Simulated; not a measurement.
**C2H4InN: a spread of methods and bases**

Aim: run C2H4InN under a spread of inputs, and see what each costs and gives.

Program: an electronic-structure code, Gaussian basis. Level of theory: the settings change from run to run. These are calculated values, not measurements.

## 1. The relaxed structure

The geometry comes from an earlier relaxation with PBE0-D4 in a triple-zeta def2 set; it is a stationary point, not always the lowest conformer. In takes a core potential in def2 sets; no spin-orbit term is included.

SMILES `C#[C][InH][NH2]`, 8 atoms, charge 0, spin multiplicity 1.

Atoms are counted from 1 here; the program's logs count them from 0.

Bond lengths: C1–C2 1.209 Å, C1–H5 1.066 Å, C2–In3 2.088 Å, In3–N4 1.996 Å, In3–H6 1.699 Å, N4–H7 1.006 Å, N4–H8 1.005 Å. Angles: C2–C1–H5 179.8°, C1–C2–In3 179.3°, C2–In3–N4 112.6°, C2–In3–H6 126.2°, N4–In3–H6 121.2°, In3–N4–H7 123.3°, In3–N4–H8 124.8°, H7–N4–H8 111.9°.

## 2. B3LYP5/ANO-RCC-VTZP

The input, in.yaml:

```yaml
crystal:
  periodic: [false, false, false]
  atoms:
    - {symbol: C, position_ang: [1.399231, 1.588464, -1.568373]}
    - {symbol: C, position_ang: [0.828981, 1.052096, -0.646818]}
    - {symbol: In, position_ang: [-0.150460, 0.145567, 0.959186]}
    - {symbol: N, position_ang: [-1.052207, -1.559991, 0.445763]}
    - {symbol: H, position_ang: [1.901474, 2.059275, -2.382758]}
    - {symbol: H, position_ang: [-0.215000, 0.730262, 2.553435]}
    - {symbol: H, position_ang: [-1.038224, -1.931837, -0.488780]}
    - {symbol: H, position_ang: [-1.581695, -2.140938, 1.072645]}
basis:
  gaussian: {orbitals: ANO-RCC-VTZP}
hamiltonian: {xc: {name: B3LYP5}}
```

Started as:

```console
$ dft run in.yaml --threads 2 --pin off --events-out ev --progress --plain --max-ram 4352MiB
```

What it wrote:

```text
Functional definition: B3LYP5
  name "B3LYP5"
  cite "Stephens, Devlin, Chabalowski & Frisch, J. Phys. Chem. 98, 11623 (1994) doi:10.1021/j100096a001"
  cite "Becke, Phys. Rev. A 38, 3098 (1988) doi:10.1103/PhysRevA.38.3098"
  cite "Lee, Yang & Parr, Phys. Rev. B 37, 785 (1988) doi:10.1103/PhysRevB.37.785"
  cite "Vosko, Wilk & Nusair, Can. J. Phys. 58, 1200 (1980) doi:10.1139/p80-159"
  parameter a0 = 0.2
  parameter ax = 0.72
  parameter ac = 0.81
  exchange = (1 - a0 - ax)*slater_x + ax*b88_x + a0*exact_x
  correlation = (1 - ac)*vwn5_c + ac*lyp_c
1622 factors; their error is unknown
mean field evaluation 1: about -163637.8890 eV, gradient 8.5e1 eV
mean field evaluation 2: about -163590.5843 eV, gradient 1.4e2 eV
mean field evaluation 4: about -163652.4195 eV, gradient 1.2e1 eV
mean field evaluation 8: about -163652.7661 eV, gradient 1.1e-1 eV
mean field evaluation 16: about -163652.8405 eV, gradient 2.7e-4 eV
mean field -163652.84051870 eV, -6014.1309611828 hartree, gradient 2.1e-5 eV, S^2 0.000000; 0 other end points of the search recorded, 0 dependent functions left out
reference -163652.84083583 eV, -6014.1309728371 hartree; 36, 36 occupied and 178, 178 virtual orbitals, 1622 factors
Total energy: -163652.84083583 eV, -6014.1309728371 hartree
Relativity: scalar
```

It took 10 s on 2 threads of Arm Neoverse V1, shared host; peak memory 0.61 GiB.

## 3. r2SCAN50/def2-SVP

This run has charge -1, multiplicity 2, coordinates scaled by 1.05, D3(BJ) with three-body dispersion, high accuracy.

The input, in.yaml:

```yaml
crystal:
  periodic: [false, false, false]
  atoms:
    - {symbol: C, position_ang: [1.469192, 1.667888, -1.646791]}
    - {symbol: C, position_ang: [0.870430, 1.104701, -0.679159]}
    - {symbol: In, position_ang: [-0.157983, 0.152845, 1.007145]}
    - {symbol: N, position_ang: [-1.104817, -1.637990, 0.468051]}
    - {symbol: H, position_ang: [1.996548, 2.162239, -2.501896]}
    - {symbol: H, position_ang: [-0.225750, 0.766775, 2.681107]}
    - {symbol: H, position_ang: [-1.090135, -2.028428, -0.513219]}
    - {symbol: H, position_ang: [-1.660780, -2.247985, 1.126277]}
basis:
  gaussian: {orbitals: def2-SVP}
total_charge: -1
magnetization: {spin_polarized: true, initial_magnetization: 1}
hamiltonian: {xc: {name: r2SCAN50}, dispersion: d3bjatm}
accuracy: high
```

Launched as before.

What it wrote, cut to the lines that bear on the results:

```text
Functional definition: r2SCAN50
  name "r2SCAN50"
  cite "Bursch, Neugebauer, Ehlert & Grimme, J. Chem. Phys. 156, 134105 (2022) doi:10.1063/5.0086040"
  cite "Furness, Kaplan, Ning, Perdew & Sun, J. Phys. Chem. Lett. 11, 8208 (2020) doi:10.1021/acs.jpclett.0c02405"
  cite "Furness, Kaplan, Ning, Perdew & Sun, J. Phys. Chem. Lett. 11, 9248 (2020) doi:10.1021/acs.jpclett.0c03077"
  parent r2scan
[...]
2061 factors; integrals over basis functions are off by at most 1.1e-8 eV
[...]
mean field -8794.04393857 eV, -323.1751539255 hartree, gradient 4.5e-8 eV, S^2 0.777879; 2 other end points of the search recorded, 0 dependent functions left out
reference -8794.04394155 eV, -323.1751540349 hartree; 23, 22 occupied and 65, 66 virtual orbitals, 2061 factors
Total energy: -8794.09505997 eV, -323.1770326023 hartree
```

It took 25 s on 2 threads of Arm Neoverse V1, shared host; peak memory 0.6 GiB.

⟨S²⟩ 0.778.

## 4. HSE06/def2-SVPD

Set apart from the defaults: D3(BJ) dispersion, the search for lower states set to full.

The input, in.yaml:

```yaml
crystal:
  periodic: [false, false, false]
  atoms:
    - {symbol: C, position_ang: [1.399231, 1.588464, -1.568373]}
    - {symbol: C, position_ang: [0.828981, 1.052096, -0.646818]}
    - {symbol: In, position_ang: [-0.150460, 0.145567, 0.959186]}
    - {symbol: N, position_ang: [-1.052207, -1.559991, 0.445763]}
    - {symbol: H, position_ang: [1.901474, 2.059275, -2.382758]}
    - {symbol: H, position_ang: [-0.215000, 0.730262, 2.553435]}
    - {symbol: H, position_ang: [-1.038224, -1.931837, -0.488780]}
    - {symbol: H, position_ang: [-1.581695, -2.140938, 1.072645]}
basis:
  gaussian: {orbitals: def2-SVPD}
hamiltonian: {xc: {name: HSE06}, dispersion: d3bj}
scf: {lower_state_search: full}
output: {forces: true}
```

The command is unchanged.

What it wrote, cut to the lines that bear on the results:

```text
Functional definition: HSE06
  name "HSE06"
  cite "Heyd, Scuseria & Ernzerhof, J. Chem. Phys. 118, 8207 (2003) doi:10.1063/1.1564060"
  cite "Krukau, Vydrov, Izmaylov & Scuseria, J. Chem. Phys. 125, 224106 (2006) doi:10.1063/1.2404663"
  cite "Heyd & Scuseria, J. Chem. Phys. 120, 7274 (2004) doi:10.1063/1.1668634"
  cite "Ernzerhof & Perdew, J. Chem. Phys. 109, 3313 (1998) doi:10.1063/1.476928"
  cite "Perdew, Burke & Ernzerhof, Phys. Rev. Lett. 77, 3865 (1996) doi:10.1103/PhysRevLett.77.3865"
  parent pbe
[...]
  # The whole range is PBE's own exchange, as in plane waves. The composition of these papers is wPBEh.
[...]
1344 factors; integrals over basis functions are off by at most 1.2e-3 eV
142 factors; integrals over basis functions are off by at most 7.8e-7 eV
[...]
mean field -8793.54504568 eV, -323.1568199499 hartree, gradient 7.3e-5 eV, S^2 0.000000; 1 other end points of the search recorded, 0 dependent functions left out
[...]
reference -8793.54510600 eV, -323.1568221664 hartree; 22, 22 occupied and 102, 102 virtual orbitals, 1344 factors
Total energy: -8793.64928882 eV, -323.1606508144 hartree
Atom 0 at     1.399231     1.588464    -1.568373 Å, force     0.393967     0.375660    -0.622629 eV/Å
Atom 1 at     0.828981     1.052096    -0.646818 Å, force    -0.464744    -0.436528     0.749687 eV/Å
Atom 2 at    -0.150460     0.145567     0.959186 Å, force     0.100338     0.229365     0.156648 eV/Å
Atom 3 at    -1.052207    -1.559991     0.445763 Å, force    -0.081347    -0.130757    -0.007651 eV/Å
Atom 4 at     1.901474     2.059275    -2.382758 Å, force     0.163455     0.152453    -0.266784 eV/Å
Atom 5 at    -0.215000     0.730262     2.553435 Å, force    -0.002471     0.027714     0.071551 eV/Å
Atom 6 at    -1.038224    -1.931837    -0.488780 Å, force     0.001230    -0.088754    -0.206192 eV/Å
Atom 7 at    -1.581695    -2.140938     1.072645 Å, force    -0.110428    -0.129154     0.125371 eV/Å
Dipole moment:    -0.068260    -0.090775     0.030246 e Å
```

Run time: 4.4 s. Hardware: 2 threads of Arm Neoverse V1, shared host.

Largest force 0.984 eV/Å, dipole 0.56 D.

## 5. BCCD(T)/def2-SVP

in.yaml, as its differences from that of step 4:

```diff
@@ -12,5 +12,4 @@
 basis:
-  gaussian: {orbitals: def2-SVPD}
-hamiltonian: {xc: {name: HSE06}, dispersion: d3bj}
-scf: {lower_state_search: full}
-output: {forces: true}
+  gaussian: {orbitals: def2-SVP}
+hamiltonian: {xc: {name: HF}}
+correlation: {method: bccd_t}
```

Same command.

What it wrote, cut to the lines that bear on the results:

```text
Functional definition: HF
  name "HF"
  cite "Fock, Z. Phys. 61, 126 (1930) doi:10.1007/BF01340294"
  parent pbe
[...]
981 factors; integrals over basis functions are off by at most 9.6e-4 eV
[...]
mean field -8749.61628879 eV, -321.5424679101 hartree, gradient 2.5e-6 eV, S^2 0.000000; 0 other end points of the search recorded, 0 dependent functions left out
7 core orbitals not correlated: weight in the atoms' cores, before any rotation towards them, 1.000 or more for the frozen orbitals, at most 0.000 for the correlated occupied ones
reference -8749.61628879 eV, -321.5424679101 hartree; 15, 15 occupied and 66, 66 virtual orbitals, 981 factors
second order -13.91241183 eV of doubles, -0.00000000 eV of singles
cycle   1  -14.18984187 eV  change   -2.8e-1 eV  update   1.1e-1
[...]
cycle  11  -14.72706052 eV  change    1.4e-5 eV  update   7.4e-6
perturbative correction -0.60608332 eV, -0.0222731511 hartree
Total energy: -8764.94943263 eV, -322.1059505530 hartree
```

It took 7 s on 2 threads of Arm Neoverse V1, shared host; peak memory 0.44 GiB.

## 6. PBEsol/ANO-RCC-VTZP

Options: D3(BJ) dispersion.

in.yaml, as its differences from that of step 5:

```diff
@@ -12,4 +12,4 @@
 basis:
-  gaussian: {orbitals: def2-SVP}
-hamiltonian: {xc: {name: HF}}
-correlation: {method: bccd_t}
+  gaussian: {orbitals: ANO-RCC-VTZP}
+hamiltonian: {xc: {name: PBEsol}, dispersion: d3bj}
+output: {forces: true}
```

Launched as before.

What it wrote, cut to the lines that bear on the results:

```text
Functional definition: PBEsol
  name "PBEsol"
  cite "Perdew et al., Phys. Rev. Lett. 100, 136406 (2008) doi:10.1103/PhysRevLett.100.136406"
  cite "Perdew, Burke & Ernzerhof, Phys. Rev. Lett. 77, 3865 (1996) doi:10.1103/PhysRevLett.77.3865"
  parent pbesol
[...]
1497 factors; their error is unknown
[...]
mean field -163552.10970224 eV, -6010.4291719555 hartree, gradient 2.6e-5 eV, S^2 0.000000; 0 other end points of the search recorded, 0 dependent functions left out
[...]
reference -163552.10977866 eV, -6010.4291747640 hartree; 36, 36 occupied and 178, 178 virtual orbitals, 1497 factors
Total energy: -163552.17053888 eV, -6010.4314076609 hartree
Relativity: scalar
Atom 0 at     1.399231     1.588464    -1.568373 Å, force     0.276693     0.260822    -0.444412 eV/Å
Atom 1 at     0.828981     1.052096    -0.646818 Å, force    -0.501873    -0.484120     0.781666 eV/Å
Atom 2 at    -0.150460     0.145567     0.959186 Å, force     0.065138     0.071165    -0.083704 eV/Å
Atom 3 at    -1.052207    -1.559991     0.445763 Å, force     0.214879     0.395751     0.127131 eV/Å
Atom 4 at     1.901474     2.059275    -2.382758 Å, force     0.164794     0.155654    -0.264558 eV/Å
Atom 5 at    -0.215000     0.730262     2.553435 Å, force    -0.010380    -0.010675     0.014648 eV/Å
Atom 6 at    -1.038224    -1.931837    -0.488780 Å, force     0.025415    -0.144555    -0.441600 eV/Å
Atom 7 at    -1.581695    -2.140938     1.072645 Å, force    -0.234666    -0.244044     0.310829 eV/Å
Dipole moment:    -0.093161    -0.131208     0.031760 e Å
```

Run time: 10 s. Hardware: 2 threads of Arm Neoverse V1, shared host.

Largest force 1.047 eV/Å, dipole 0.79 D.

## 7. LC-wPBE/def2-TZVP

This run has the search for lower states set to full.

in.yaml, as its differences from that of step 6:

```diff
@@ -12,4 +12,4 @@
 basis:
-  gaussian: {orbitals: ANO-RCC-VTZP}
-hamiltonian: {xc: {name: PBEsol}, dispersion: d3bj}
-output: {forces: true}
+  gaussian: {orbitals: def2-TZVP}
+hamiltonian: {xc: {name: LC-wPBE}}
+scf: {lower_state_search: full}
```

Same command.

What it wrote, cut to the lines that bear on the results:

```text
Functional definition: LC-wPBE
  name "LC-wPBE"
  cite "Vydrov & Scuseria, J. Chem. Phys. 125, 234109 (2006) doi:10.1063/1.2409292"
  cite "Heyd & Scuseria, J. Chem. Phys. 120, 7274 (2004) doi:10.1063/1.1668634"
  cite "Ernzerhof & Perdew, J. Chem. Phys. 109, 3313 (1998) doi:10.1063/1.476928"
  cite "Perdew, Burke & Ernzerhof, Phys. Rev. Lett. 77, 3865 (1996) doi:10.1103/PhysRevLett.77.3865"
  parent pbe
[...]
1079 factors; their error is unknown
370 factors; integrals over basis functions are off by at most 2.4e-5 eV
[...]
mean field -8800.66095818 eV, -323.4183249108 hartree, gradient 4.6e-5 eV, S^2 0.000000; 0 other end points of the search recorded, 0 dependent functions left out
reference -8800.66095819 eV, -323.4183249111 hartree; 22, 22 occupied and 145, 145 virtual orbitals, 1079 factors
Total energy: -8800.66095819 eV, -323.4183249111 hartree
```

Wall time 2.8 s (2 threads of Arm Neoverse V1, shared host).

## 8. wB97M-V/def2-SVP

This run has unrestricted orbitals, density fitting with def2-universal-jkfit.

in.yaml, as its differences from that of step 7:

```diff
@@ -12,4 +12,5 @@
 basis:
-  gaussian: {orbitals: def2-TZVP}
-hamiltonian: {xc: {name: LC-wPBE}}
-scf: {lower_state_search: full}
+  gaussian: {orbitals: def2-SVP, fitting: {mean_field: def2-universal-jkfit}}
+magnetization: {spin_polarized: true, initial_magnetization: 0}
+hamiltonian: {xc: {name: wB97M-V}}
+output: {forces: true}
```

The command is unchanged.

What it wrote, cut to the lines that bear on the results:

```text
Functional definition: wB97M-V
  name "wB97M-V"
  cite "Mardirossian & Head-Gordon, J. Chem. Phys. 144, 214110 (2016) doi:10.1063/1.4952647"
  cite "Becke, J. Chem. Phys. 107, 8554 (1997) doi:10.1063/1.475007"
  cite "Vydrov & Van Voorhis, J. Chem. Phys. 133, 244103 (2010) doi:10.1063/1.3521275"
  # Of w^i u^j: cxij and so on, Table III.
[...]
  gx(w, u) = 1 - cx + cx01*u + cx10*w
  gss(w, u) = css00 + css04*u^4 + css10*w + css20*w^2 + css43*w^4*u^3
  gos(w, u) = cos00 + cos10*w + (cos20 + cos21*u)*w^2 + (cos60 + cos61*u)*w^6
[...]
      + integral(e_c_pw_mod_opposite_spin*gos(b97_w_opposite, b97_u_opposite)) + vv10(b, c)
517 factors; integrals over basis functions are off by at most 3.6e-1 eV
517 factors; integrals over basis functions are off by at most 5.6e-7 eV
[...]
mean field -8794.87869804 eV, -323.2058307699 hartree, gradient 1.3e-5 eV, S^2 0.000000; 0 other end points of the search recorded, 0 dependent functions left out
[...]
reference -8794.87875255 eV, -323.2058327732 hartree; 22, 22 occupied and 66, 66 virtual orbitals, 517 factors
Total energy: -8794.87875255 eV, -323.2058327732 hartree
Atom 0 at     1.399231     1.588464    -1.568373 Å, force     0.252037     0.232967    -0.413646 eV/Å
Atom 1 at     0.828981     1.052096    -0.646818 Å, force    -0.302878    -0.266670     0.527218 eV/Å
Atom 2 at    -0.150460     0.145567     0.959186 Å, force    -0.033459     0.013928     0.165737 eV/Å
Atom 3 at    -1.052207    -1.559991     0.445763 Å, force     0.110193     0.217773     0.095498 eV/Å
Atom 4 at     1.901474     2.059275    -2.382758 Å, force     0.168987     0.158433    -0.274105 eV/Å
Atom 5 at    -0.215000     0.730262     2.553435 Å, force     0.008308     0.027563     0.029847 eV/Å
Atom 6 at    -1.038224    -1.931837    -0.488780 Å, force    -0.011758    -0.156081    -0.322185 eV/Å
Atom 7 at    -1.581695    -2.140938     1.072645 Å, force    -0.191430    -0.227912     0.191636 eV/Å
Dipole moment:    -0.099368    -0.141738     0.027374 e Å
```

Run time: 9.5 s. Hardware: 2 threads of Arm Neoverse V1, shared host.

Largest force 0.664 eV/Å, dipole 0.84 D, ⟨S²⟩ 0.000.

## 9. wPBEh/def2-SVPD

in.yaml, as its differences from that of step 8:

```diff
@@ -12,5 +12,3 @@
 basis:
-  gaussian: {orbitals: def2-SVP, fitting: {mean_field: def2-universal-jkfit}}
-magnetization: {spin_polarized: true, initial_magnetization: 0}
-hamiltonian: {xc: {name: wB97M-V}}
-output: {forces: true}
+  gaussian: {orbitals: def2-SVPD}
+hamiltonian: {xc: {name: wPBEh}}
```

Launched as before.

What it wrote, cut to the lines that bear on the results:

```text
Functional definition: wPBEh
  name "wPBEh"
  cite "Heyd, Scuseria & Ernzerhof, J. Chem. Phys. 118, 8207 (2003) doi:10.1063/1.1564060"
  cite "Krukau, Vydrov, Izmaylov & Scuseria, J. Chem. Phys. 125, 224106 (2006) doi:10.1063/1.2404663"
  cite "Heyd & Scuseria, J. Chem. Phys. 120, 7274 (2004) doi:10.1063/1.1668634"
  cite "Ernzerhof & Perdew, J. Chem. Phys. 109, 3313 (1998) doi:10.1063/1.476928"
  cite "Perdew, Burke & Ernzerhof, Phys. Rev. Lett. 77, 3865 (1996) doi:10.1103/PhysRevLett.77.3865"
  parent pbe
[...]
1184 factors; their error is unknown
142 factors; integrals over basis functions are off by at most 7.8e-7 eV
[...]
mean field -8794.07529107 eV, -323.1763061086 hartree, gradient 2.4e-5 eV, S^2 0.000000; 0 other end points of the search recorded, 0 dependent functions left out
reference -8794.07535119 eV, -323.1763083179 hartree; 22, 22 occupied and 102, 102 virtual orbitals, 1184 factors
Total energy: -8794.07535119 eV, -323.1763083179 hartree
```

Run time: 2.3 s. Hardware: 2 threads of Arm Neoverse V1, shared host.

## 10. BLYP/def2-mTZVPP

Set apart from the defaults: charge -1, multiplicity 2, atoms shaken by 0.03 Å.

The input, in.yaml:

```yaml
crystal:
  periodic: [false, false, false]
  atoms:
    - {symbol: C, position_ang: [1.373044, 1.607444, -1.547310]}
    - {symbol: C, position_ang: [0.916385, 1.008822, -0.633231]}
    - {symbol: In, position_ang: [-0.181781, 0.164212, 0.956823]}
    - {symbol: N, position_ang: [-1.030648, -1.528524, 0.389951]}
    - {symbol: H, position_ang: [1.848498, 2.048914, -2.350232]}
    - {symbol: H, position_ang: [-0.206466, 0.704042, 2.590850]}
    - {symbol: H, position_ang: [-1.066130, -1.956486, -0.499339]}
    - {symbol: H, position_ang: [-1.579614, -2.132252, 1.093067]}
basis:
  gaussian: {orbitals: def2-mTZVPP}
total_charge: -1
magnetization: {spin_polarized: true, initial_magnetization: 1}
hamiltonian: {xc: {name: BLYP}}
output: {forces: true}
```

The command is unchanged.

What it wrote, cut to the lines that bear on the results:

```text
Functional definition: BLYP
  name "BLYP"
  cite "Becke, Phys. Rev. A 38, 3098 (1988) doi:10.1103/PhysRevA.38.3098"
  cite "Lee, Yang & Parr, Phys. Rev. B 37, 785 (1988) doi:10.1103/PhysRevB.37.785"
[...]
1118 factors; their error is unknown
[...]
mean field -8799.10397691 eV, -323.3611069045 hartree, gradient 3.2e-5 eV, S^2 0.751450; 5 other end points of the search recorded, 0 dependent functions left out
[...]
reference -8799.10434738 eV, -323.3611205190 hartree; 23, 22 occupied and 95, 96 virtual orbitals, 1118 factors
Total energy: -8799.10434738 eV, -323.3611205190 hartree
Atom 0 at     1.373044     1.607444    -1.547310 Å, force     1.373902     1.616294    -2.627349 eV/Å
Atom 1 at     0.916385     1.008822    -0.633231 Å, force    -1.544924    -2.020709     3.316653 eV/Å
Atom 2 at    -0.181781     0.164212     0.956823 Å, force     0.359194     2.029824     0.818158 eV/Å
Atom 3 at    -1.030648    -1.528524     0.389951 Å, force    -2.122181    -2.969231     2.160198 eV/Å
Atom 4 at     1.848498     2.048914    -2.350232 Å, force     0.654587     0.721139    -1.175377 eV/Å
Atom 5 at    -0.206466     0.704042     2.590850 Å, force     0.160984    -0.118554     0.135992 eV/Å
Atom 6 at    -1.066130    -1.956486    -0.499339 Å, force     0.046595    -0.418201    -1.191997 eV/Å
Atom 7 at    -1.579614    -2.132252     1.093067 Å, force     1.071843     1.159437    -1.436279 eV/Å
Dipole moment:    -0.099446    -0.341408    -0.055653 e Å
```

Wall time 4.8 s (2 threads of Arm Neoverse V1, shared host).

Largest force 4.241 eV/Å, ⟨S²⟩ 0.751.

## 11. The runs in one table

| level | charge | multiplicity | geometry | functions | energy (eV) | time |
| --- | --- | --- | --- | --- | --- | --- |
| B3LYP5/ANO-RCC-VTZP | 0 | 1 | relaxed | 214 | -163652.841 | 10 s |
| r2SCAN50/def2-SVP | -1 | 2 | scaled | 88 | -8794.095 | 25 s |
| HSE06/def2-SVPD | 0 | 1 | relaxed | 124 | -8793.649 | 4.4 s |
| BCCD(T)/def2-SVP | 0 | 1 | relaxed | 88 | -8764.949 | 7 s |
| PBEsol/ANO-RCC-VTZP | 0 | 1 | relaxed | 214 | -163552.171 | 10 s |
| LC-wPBE/def2-TZVP | 0 | 1 | relaxed | 167 | -8800.661 | 2.8 s |
| wB97M-V/def2-SVP | 0 | 1 | relaxed | 88 | -8794.879 | 9.5 s |
| wPBEh/def2-SVPD | 0 | 1 | relaxed | 124 | -8794.075 | 2.3 s |
| BLYP/def2-mTZVPP | -1 | 2 | shaken | 118 | -8799.104 | 4.8 s |

## 12. What came out

```
                                         quantity                    value
                                             runs                        9
                                         quickest   wPBEh/def2-SVPD, 2.3 s
                                          slowest  r2SCAN50/def2-SVP, 25 s
spread of total energies, same state and geometry              154887.9 eV
                  dipole, same state and geometry           0.56 to 0.84 D
```

**Reading.** r2SCAN50/def2-SVP took 11 times as long as wPBEh/def2-SVPD. The jobs differ in tasks and options as well as level. The totals spread over 154888 eV; they can't be compared across methods or bases. Some of these runs are scalar-relativistic and others not, which shifts the totals of all-electron atoms past neon by eV; core potentials, where a basis has them, take the core out of the total altogether. At the PBE0-D4/def2-TZVP geometry and in the same state, runs without warnings or point charges leave forces up to 1.05 eV/Å (PBEsol/ANO-RCC-VTZP). At that geometry and state the dipole changes by 49 % between the lowest and highest value.
